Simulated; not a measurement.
# Nb2Bi3Pb2ClO11: where the electrons are

For Nb2Bi3Pb2ClO11 at its listed geometry, this session asks how the density differs from that of free atoms, which states sit where, how the density follows a moved atom and how the functional moves the density.

Method: DFT PBEsol, scalar-relativistic, plane waves, PAW.

### 1 The structure to begin with

The structure is tetragonal, space group P4/mmm (No. 123). Conventional cell: a = 3.944 Å, b = 3.944 Å, c = 19.796 Å, α = 90.00°, β = 90.00°, γ = 90.00°. Around Nb (site symmetry 4mm) lie 6 O at 1.81 to 2.29 Å. Around Bi (site symmetry 4/mmm) lie 12 O at 2.71 to 2.79 Å. Bi (site symmetry 4mm) is surrounded by 4 O at 2.26 Å. Pb (site symmetry 4mm) has 4 O at 2.43 Å as nearest neighbours. Cl (site symmetry 4/mmm) has 8 Bi at 3.45 Å as nearest neighbours. O (site symmetry 4mm) is surrounded by 1 Nb at 1.81 Å. O (site symmetry 2mm) is surrounded by 2 Bi at 2.26 Å and 2 Pb at 2.43 Å. O (site symmetry 2mm) is surrounded by 2 Nb at 2.02 Å and 2 Bi at 2.71 Å. Only part of the 9 independent sites is listed.

As a file:

```xyz
19
Lattice="3.9443 0.0000 0.0000 0.0000 3.9443 0.0000 0.0000 0.0000 19.7958" Properties=species:S:1:pos:R:3 pbc="T T T"
Nb    1.9721    1.9721   17.5107
Nb    1.9721    1.9721    2.2851
Bi    0.0000    0.0000    0.0000
Bi    1.9721    1.9721   11.9263
Bi    1.9721    1.9721    7.8694
Pb    0.0000    0.0000   14.4423
Pb    0.0000    0.0000    5.3534
Cl    0.0000    0.0000    9.8979
O     1.9721    1.9721   15.6963
O     1.9721    1.9721    4.0995
O     1.9721    0.0000   13.0275
O     0.0000    1.9721   13.0275
O     1.9721    0.0000    6.7683
O     0.0000    1.9721    6.7683
O     1.9721    0.0000   17.9321
O     0.0000    1.9721   17.9321
O     1.9721    0.0000    1.8637
O     0.0000    1.9721    1.8637
O     1.9721    1.9721    0.0000
```

The structure comes from the Materials Project (structure only).

### 2 Ground state at the listed geometry

Input file input.yaml:

```yaml
crystal:
  lattice:
    - [3.944293, 0.0, 0.0]
    - [0.0, 3.944293, 0.0]
    - [0.0, 0.0, 19.795782]
  atoms:
    - { symbol: Nb, position: [0.5, 0.5, 0.884568] }
    - { symbol: Nb, position: [0.5, 0.5, 0.115432] }
    - { symbol: Bi, position: [0.0, 0.0, 0.0] }
    - { symbol: Bi, position: [0.5, 0.5, 0.602469] }
    - { symbol: Bi, position: [0.5, 0.5, 0.397531] }
    - { symbol: Pb, position: [0.0, 0.0, 0.729567] }
    - { symbol: Pb, position: [0.0, 0.0, 0.270433] }
    - { symbol: Cl, position: [0.0, 0.0, 0.5] }
    - { symbol: O, position: [0.5, 0.5, 0.79291] }
    - { symbol: O, position: [0.5, 0.5, 0.20709] }
    - { symbol: O, position: [0.5, 0.0, 0.658093] }
    - { symbol: O, position: [0.0, 0.5, 0.658093] }
    - { symbol: O, position: [0.5, 0.0, 0.341907] }
    - { symbol: O, position: [0.0, 0.5, 0.341907] }
    - { symbol: O, position: [0.5, 0.0, 0.905856] }
    - { symbol: O, position: [0.0, 0.5, 0.905856] }
    - { symbol: O, position: [0.5, 0.0, 0.094144] }
    - { symbol: O, position: [0.0, 0.5, 0.094144] }
    - { symbol: O, position: [0.5, 0.5, 0.0] }
basis:
  ecutwfc: 500
  fft_grid_basis: typed
kpoints:
  mp_grid: { grid: [6, 6, 2] }
hamiltonian:
  xc: pbesol
  pseudopotentials: { kind: paw }
scf:
  occupations: { method: gaussian, width: 0.05 }
output:
  forces: true
  stress: true
  eigenvalues: true
  bader: true
  write_density: true
  volumetric_format: npy
  elf: true
```

The run is started by

```sh
> dft run input.yaml --threads 4 --pin off --max-ram 8192MiB --backend cpu --events-out ev --progress --plain --runs-dir out
```

The program printed, cut to the lines that bear on the results:

```text
Warning: RAYON_NUM_THREADS=4 ignored (pool sized by the plan → 4); use --threads N
[...]
Pseudopotentials: kind: paw
Pseudopotential: Nb, paw, valence charge 13, recommended cutoff 420 eV (normal), Nb.paw
Pseudopotential: Bi, paw, valence charge 15, recommended cutoff 420 eV (normal), Bi.paw
Pseudopotential: Pb, paw, valence charge 14, recommended cutoff 420 eV (normal), Pb.paw
Pseudopotential: Cl, paw, valence charge 7, recommended cutoff 420 eV (normal), Cl.paw
Pseudopotential: O, paw, valence charge 6, recommended cutoff 420 eV (normal), O.paw
Functional definition: PBEsol
[...]
Crystal: 19 atoms, lattice volume = 307.972 Å³
Basis set: ecut = 500 eV, 7793 PW (Γ), exchange–correlation on 60×60×300 points (8 copies of the dense FFT grid, shifted against one another)
Bands: 105, of which v1, the nominal top of the filled ones, is band 86 counted from 1 (85 counted from 0)
Symmetry: 16 space group operations
Space group: P4/mmm (ITA 123), of the structure as read, at distance tolerance 6.8e-5 Å
k-points: 20 of 72
[...]
SCF iter   1: F=—  HF=-76462.648657 eV  |F-HF|=—  |Δ(HF+E_count)|=         —  Δρ=1.43e-2  dr2=5.73e-1  ethr=1.77e-3  ⟨swp⟩=6.2  Hψ=8418  notcnv=0  defer=2
[...]
SCF iter  10: F=-76462.525357 eV  HF=-76462.525357 eV  |F-HF|=5.35e-8  |Δ(HF+E_count)|=   1.46e-8  Δρ=4.36e-6  dr2=7.79e-8  ethr=5.81e-11  ⟨swp⟩=9.5  Hψ=11408  notcnv=0
[...]
SCF converged after 10 iterations
Free energy (F): -76462.525357 eV
[...]
E sigma→0 (E₀):  -76462.525357 eV
Fermi energy:    8.804415 eV
[...]
--- Forces (eV/Å), atoms counted from 1 ---
  atom   1  Nb     0.00000000     0.00000000    -0.36102612
  atom   2  Nb     0.00000000     0.00000000     0.36102612
  atom   3  Bi     0.00000000     0.00000000     0.00000000
  atom   4  Bi     0.00000000     0.00000000     0.38253453
  atom   5  Bi     0.00000000     0.00000000    -0.38253453
  atom   6  Pb     0.00000000     0.00000000    -0.40967511
  atom   7  Pb     0.00000000     0.00000000     0.40967511
  atom   8  Cl    -0.00000000    -0.00000000     0.00000000
[...]
--- Stress (GPa, compression-positive) ---
       -6.028555       0.000000       0.000000
        0.000000      -6.028555       0.000000
        0.000000       0.000000      -6.675636
  P = ⅓ Tr σ = -6.2442 GPa (-62.442 kbar)
--- Band table (eV; the first three rows and the last of 20) ---
[...]
--- Bader charges: 19 sites ---
  site symbol  charge [e]  shift [e]
     0     Nb      2.6988     0.0050
     1     Nb      2.6988     0.0050
     2     Bi      1.8967     0.0000
     3     Bi      1.7729     0.0009
     4     Bi      1.7729     0.0009
     5     Pb      1.3331     0.0004
     6     Pb      1.3331     0.0004
     7     Cl     -0.7454     0.0000
     8      O     -1.0565     0.0036
     9      O     -1.0565     0.0036
    10      O     -1.1529     0.0007
    11      O     -1.1529     0.0007
    12      O     -1.1529     0.0007
    13      O     -1.1529     0.0007
    14      O     -1.2003     0.0008
    15      O     -1.2003     0.0008
    16      O     -1.2003     0.0008
    17      O     -1.2003     0.0008
    18      O     -1.2347     0.0003
  estimated error of the sums over rays = 3.8e-4 e
```

Run time: 85 s. Hardware: 4 threads of Arm Neoverse N1, shared host; peak memory 1.5 GiB.

### 3 Density, ELF and deformation density

Density in a lattice plane of the grid's cell (edges 3.94 and 19.80 Å, at 0.000 of the third edge), which holds Bi and Pb and Cl and O.

Values in e/Å³, 12 rows by 6 columns:
```
 0.06  0.11  1.29  6.67  1.29  0.11
 0.02  0.02  0.04  0.06  0.04  0.02
 5.86  1.81  0.16  0.04  0.16  1.81
 0.21  0.19  1.43  6.91  1.43  0.19
 0.05  0.04  0.05  0.07  0.05  0.04
-0.27  1.49  0.18  0.03  0.18  1.49
 0.05  0.04  0.05  0.07  0.05  0.04
 0.21  0.19  1.43  6.91  1.43  0.19
 5.86  1.81  0.16  0.04  0.16  1.81
 0.02  0.02  0.04  0.06  0.04  0.02
 0.06  0.11  1.29  6.67  1.29  0.11
 8.26  3.20  0.19  0.06  0.19  3.20
```
Columns run along the first of these edges and rows up along the second, over one cell in 6 and 12 even steps from the bottom left corner. Atoms in the plane (fractional): Bi at (0.00, 0.00), Pb at (0.00, 0.73), Pb at (0.00, 0.27), Cl at (0.00, 0.50), O at (0.50, 0.66), O at (0.50, 0.34), O at (0.50, 0.91), O at (0.50, 0.09).

ELF in the same plane.

Ten even steps from '0' (0.01) to '9' (0.85):
```
523832
019391
003530
640004
043034
243834
019491
002420
981018
197079
981018
002420
019491
243834
043034
640004
003530
019391
523832
542024
```
Columns run along the first of these edges and rows up along the second, over one cell in 6 and 20 even steps from the bottom left corner. Atoms in the plane (fractional): Bi at (0.00, 0.00), Pb at (0.00, 0.73), Pb at (0.00, 0.27), Cl at (0.00, 0.50), O at (0.50, 0.66), O at (0.50, 0.34), O at (0.50, 0.91), O at (0.50, 0.09).

Both are smooth fields of the valence electrons: close to the nuclei they are not physical.

The highest ELF values outside the cores: 0.88 beside O, off the lines to its neighbours, 0.6 Å from O; 0.87 in the shell around Cl, 0.8 Å from Cl; 0.85 in the shell around O, 0.6 Å from O.

The reference for the deformation density is the superposition of neutral spherical atoms (taken from a run stopped after its first cycle, not shown).

Deformation density: the crystal less neutral atoms. These are valence pseudo-densities (PAW): inside the atomic spheres they are not the true ones.

Deformation density in a lattice plane of the grid's cell (edges 3.94 and 19.80 Å, at 0.000 of the third edge), which holds Bi and Pb and Cl and O.

Ten even steps from ' ' (-71.82 × 10⁻³ e/Å³) to '@' (123.52 × 10⁻³ e/Å³):
```
    ==**==  
::--##**##--
::::--==--::
----::::::--
  ++::::::++
==..++##++..
..--@@..@@--
------==----
++==------==
::====--====
++==------==
------==----
..--@@..@@--
==..++##++..
  ++::::::++
----::::::--
::::--==--::
::--##**##--
    ==**==  
--==  ::  ==
```
Columns run along the first of these edges and rows up along the second, over one cell in 6 and 20 even steps from the bottom left corner. Atoms in the plane (fractional): Bi at (0.00, 0.00), Pb at (0.00, 0.73), Pb at (0.00, 0.27), Cl at (0.00, 0.50), O at (0.50, 0.66), O at (0.50, 0.34), O at (0.50, 0.91), O at (0.50, 0.09).

*What does the deformation density say about the bonding?*

Nb–O (1.81 Å): Δρ is +0.11 e/Å³ at the midpoint. Bi–O (2.26 Å): Δρ is about zero at the midpoint: little charge gathers at the midpoint. O–Pb (2.43 Å): Δρ is about zero at the midpoint, so little bond charge builds up halfway. Outside the cores the largest gain is 0.35 e/Å³, at the edge of the O core regions, and the largest loss 0.16 e/Å³, at the edge of the Nb core regions. The rearranged charge, half the integral of |Δρ|, is about 0.30 e an atom. Bader charges: Nb +2.70, Bi +1.77 to +1.90, Pb +1.33, Cl −0.74 and O −1.24 to −1.06 e.

### 4 Energy-resolved densities and projections

The windows are set from the levels of the base run, in eV from its Fermi level.

input.yaml, as its differences from that of step 2:

```diff
@@ -35,9 +35,28 @@
   occupations: { method: gaussian, width: 0.05 }
+  n_extra_bands: 19
 output:
   forces: true
-  stress: true
+  stress: false
   eigenvalues: true
-  bader: true
-  write_density: true
+  bader: false
+  write_density: false
   volumetric_format: npy
-  elf: true
+  band_densities:
+    - { e_range: [-1.16, -0.55] }
+    - { e_range: [0.55, 1.16] }
+    - { e_range: [-7.38, -5.09] }
+    - { e_range: [-5.09, -2.83] }
+    - { e_range: [-7.39, -0.53] }
+    - { e_range: [-11.0, -9.0] }
+    - { e_range: [-14.05, -13.67] }
+  dos:
+    e_range: [-30, 8]
+    de: 0.02
+    method: { smearing: { sigma: 0.03, scheme: gaussian } }
+    projected: { site_lists: { Bi: [Bi], Cl: [Cl], Nb: [Nb], O: [O], Pb: [Pb] } }
+checkpoint:
+  read: start.run
+  write: ck
+  compress: false
+  write_wavefunctions: false
+  write_every: 100000
```

The run is started by

```sh
> dft run input.yaml --threads 4 --pin off --max-ram 8192MiB --backend cpu --events-out ev --progress --plain --runs-dir out
```

The program printed, cut to the lines that bear on the results:

```text
Warning: RAYON_NUM_THREADS=4 ignored (pool sized by the plan → 4); use --threads N
scf.n_extra_bands = 19 over 86 filled bands (N_el = 172.0): the run solves 105 bands
[...]
Pseudopotentials: kind: paw
Pseudopotential: Nb, paw, valence charge 13, recommended cutoff 420 eV (normal), Nb.paw
Pseudopotential: Bi, paw, valence charge 15, recommended cutoff 420 eV (normal), Bi.paw
Pseudopotential: Pb, paw, valence charge 14, recommended cutoff 420 eV (normal), Pb.paw
Pseudopotential: Cl, paw, valence charge 7, recommended cutoff 420 eV (normal), Cl.paw
Pseudopotential: O, paw, valence charge 6, recommended cutoff 420 eV (normal), O.paw
Functional definition: PBEsol
[...]
Crystal: 19 atoms, lattice volume = 307.972 Å³
Basis set: ecut = 500 eV, 7793 PW (Γ), exchange–correlation on 60×60×300 points (8 copies of the dense FFT grid, shifted against one another)
[...]
  atom   4  Bi     0.00000000     0.00000000     0.38254103
  atom   5  Bi     0.00000000     0.00000000    -0.38254103
  atom   6  Pb     0.00000000     0.00000000    -0.40968416
  atom   7  Pb     0.00000000     0.00000000     0.40968416
  atom   8  Cl    -0.00000000     0.00000000     0.00000000
[...]
--- Band table (eV; the first three rows and the last of 20) ---
[...]
--- Band densities, each state counted as filled ---
  window                                       electrons  max residual (eV)  cut levels
  e_range: [-1.16, -0.55]                       5.333333             2.3e-6           0
  e_range: [0.55, 1.16]                         0.388889             5.1e-5           0
  e_range: [-7.38, -5.09]                      12.555556             1.8e-6           0
  e_range: [-5.09, -2.83]                      28.000000             2.3e-6           0
  e_range: [-7.39, -0.53]                      76.000000             2.3e-6           0
  e_range: [-11, -9]                            6.000000             2.3e-6           0
  e_range: [-14.05, -13.67]                     2.000000             2.9e-7           0
```

Wall time 31 s (4 threads of Arm Neoverse N1, shared host); peak memory 1.5 GiB.

```
window (eV from the valence-band maximum)                                        what it holds  electrons a cell                       main Löwdin character
                      −13.49 to −13.11 eV  a separate group of bands (semicore or deep states)              2.00                                Cl 3s (95 %)
                         −10.4 to −8.4 eV                            a separate group of bands              6.00                Bi 6s (70 %) and O 2p (15 %)
                           −6.8 to 0.0 eV                         the whole upper valence band             76.00                                 O 2p (70 %)
                          −6.8 to −4.5 eV            the lower third of the upper valence band             12.56  O 2p (55 %), Pb 6s (20 %) and Nb 4d (15 %)
                          −4.5 to −2.3 eV           the middle third of the upper valence band             28.00  O 2p (70 %), Nb 4d (10 %) and Bi 6p (10 %)
                           −0.6 to 0.0 eV                          the top of the valence band              5.33                O 2p (70 %) and Pb 6s (10 %)
                          +1.1 to +1.7 eV                    the bottom of the conduction band              0.39  Nb 4d (80 %), Bi 6p (10 %) and O 2p (10 %)
```

Density of the top of the valence band, scaled to one electron a cell, in a lattice plane of the grid's cell (edges 3.94 and 19.80 Å, at 0.000 of the third edge), which holds Bi and Pb and Cl and O.

Ten even steps from '0' (-1.42 × 10⁻³ per Å³) to '9' (154.64 × 10⁻³ per Å³):
```
000000
000100
000000
000000
000000
000100
002920
000000
000000
010001
000000
000000
002920
000100
000000
000000
000000
000100
000000
000000
```
Columns run along the first of these edges and rows up along the second, over one cell in 6 and 20 even steps from the bottom left corner. Atoms in the plane (fractional): Bi at (0.00, 0.00), Pb at (0.00, 0.73), Pb at (0.00, 0.27), Cl at (0.00, 0.50), O at (0.50, 0.66), O at (0.50, 0.34), O at (0.50, 0.91), O at (0.50, 0.09).

Projected on a minimal set of atomic orbitals (Löwdin), they are O 2p (70 %) and Pb 6s (10 %). In space (atomic cells sized by Bader volumes) the density divides as O about 70 %, Pb about 15 %, Bi about 10 %, Cl little and Nb little. It nearly vanishes midway along Nb–O contacts. The states are tightly held on the atoms.

### 5 Moving O12 by 0.05 Å

The shift is (0.000, 0.050, 0.000) Å; all periodic copies of the atom move with it.

input.yaml, as its differences from that of step 2:

```diff
@@ -17,3 +17,3 @@
     - { symbol: O, position: [0.5, 0.0, 0.658093] }
-    - { symbol: O, position: [0.0, 0.5, 0.658093] }
+    - { symbol: O, position: [0.0, 0.512676543, 0.658093] }
     - { symbol: O, position: [0.5, 0.0, 0.341907] }
@@ -42,2 +42 @@
   volumetric_format: npy
-  elf: true
```

The run is started by

```sh
> dft run input.yaml --threads 4 --pin off --max-ram 8192MiB --backend cpu --events-out ev --progress --plain --runs-dir out
```

The program printed, cut to the lines that bear on the results:

```text
Warning: RAYON_NUM_THREADS=4 ignored (pool sized by the plan → 4); use --threads N
[...]
Pseudopotentials: kind: paw
Pseudopotential: Nb, paw, valence charge 13, recommended cutoff 420 eV (normal), Nb.paw
Pseudopotential: Bi, paw, valence charge 15, recommended cutoff 420 eV (normal), Bi.paw
Pseudopotential: Pb, paw, valence charge 14, recommended cutoff 420 eV (normal), Pb.paw
Pseudopotential: Cl, paw, valence charge 7, recommended cutoff 420 eV (normal), Cl.paw
Pseudopotential: O, paw, valence charge 6, recommended cutoff 420 eV (normal), O.paw
Functional definition: PBEsol
[...]
Crystal: 19 atoms, lattice volume = 307.972 Å³
Basis set: ecut = 500 eV, 7793 PW (Γ), exchange–correlation on 60×60×300 points (8 copies of the dense FFT grid, shifted against one another)
Bands: 105, of which v1, the nominal top of the filled ones, is band 86 counted from 1 (85 counted from 0)
[...]
--- Stress (GPa, compression-positive) ---
       -6.024584       0.000000       0.000000
        0.000000      -6.014352       0.046999
        0.000000       0.046999      -6.668046
  P = ⅓ Tr σ = -6.2357 GPa (-62.357 kbar)
--- Band table (eV; the first three rows and the last of 32) ---
[...]
--- Bader charges: 19 sites ---
  site symbol  charge [e]  shift [e]
     0     Nb      2.6988     0.0050
     1     Nb      2.6988     0.0050
     2     Bi      1.8967     0.0000
     3     Bi      1.7725     0.0009
     4     Bi      1.7728     0.0009
     5     Pb      1.3330     0.0004
     6     Pb      1.3331     0.0004
     7     Cl     -0.7454     0.0000
     8      O     -1.0565     0.0036
     9      O     -1.0565     0.0036
    10      O     -1.1528     0.0007
    11      O     -1.1527     0.0007
    12      O     -1.1529     0.0007
    13      O     -1.1529     0.0007
    14      O     -1.2003     0.0008
    15      O     -1.2003     0.0008
    16      O     -1.2003     0.0008
    17      O     -1.2004     0.0008
    18      O     -1.2347     0.0003
  estimated error of the sums over rays = 3.7e-4 e
```

Wall time 2 min (4 threads of Arm Neoverse N1, shared host); peak memory 1.6 GiB.

Change of the density less the rigid motion of the neutral atom's own density.

About 0.04 e is rearranged in the cell. The largest gain outside the cores, 0.02 e/Å³, lies 0.9 Å from an O nucleus, and the largest loss, 0.03 e/Å³, at the edge of the O core regions.

The force on it changes by 0.28 eV/Å along the move, against it: a stiffness of about 5.6 eV/Å² for this sublattice shift.

(Continued in part 2 of 2.)
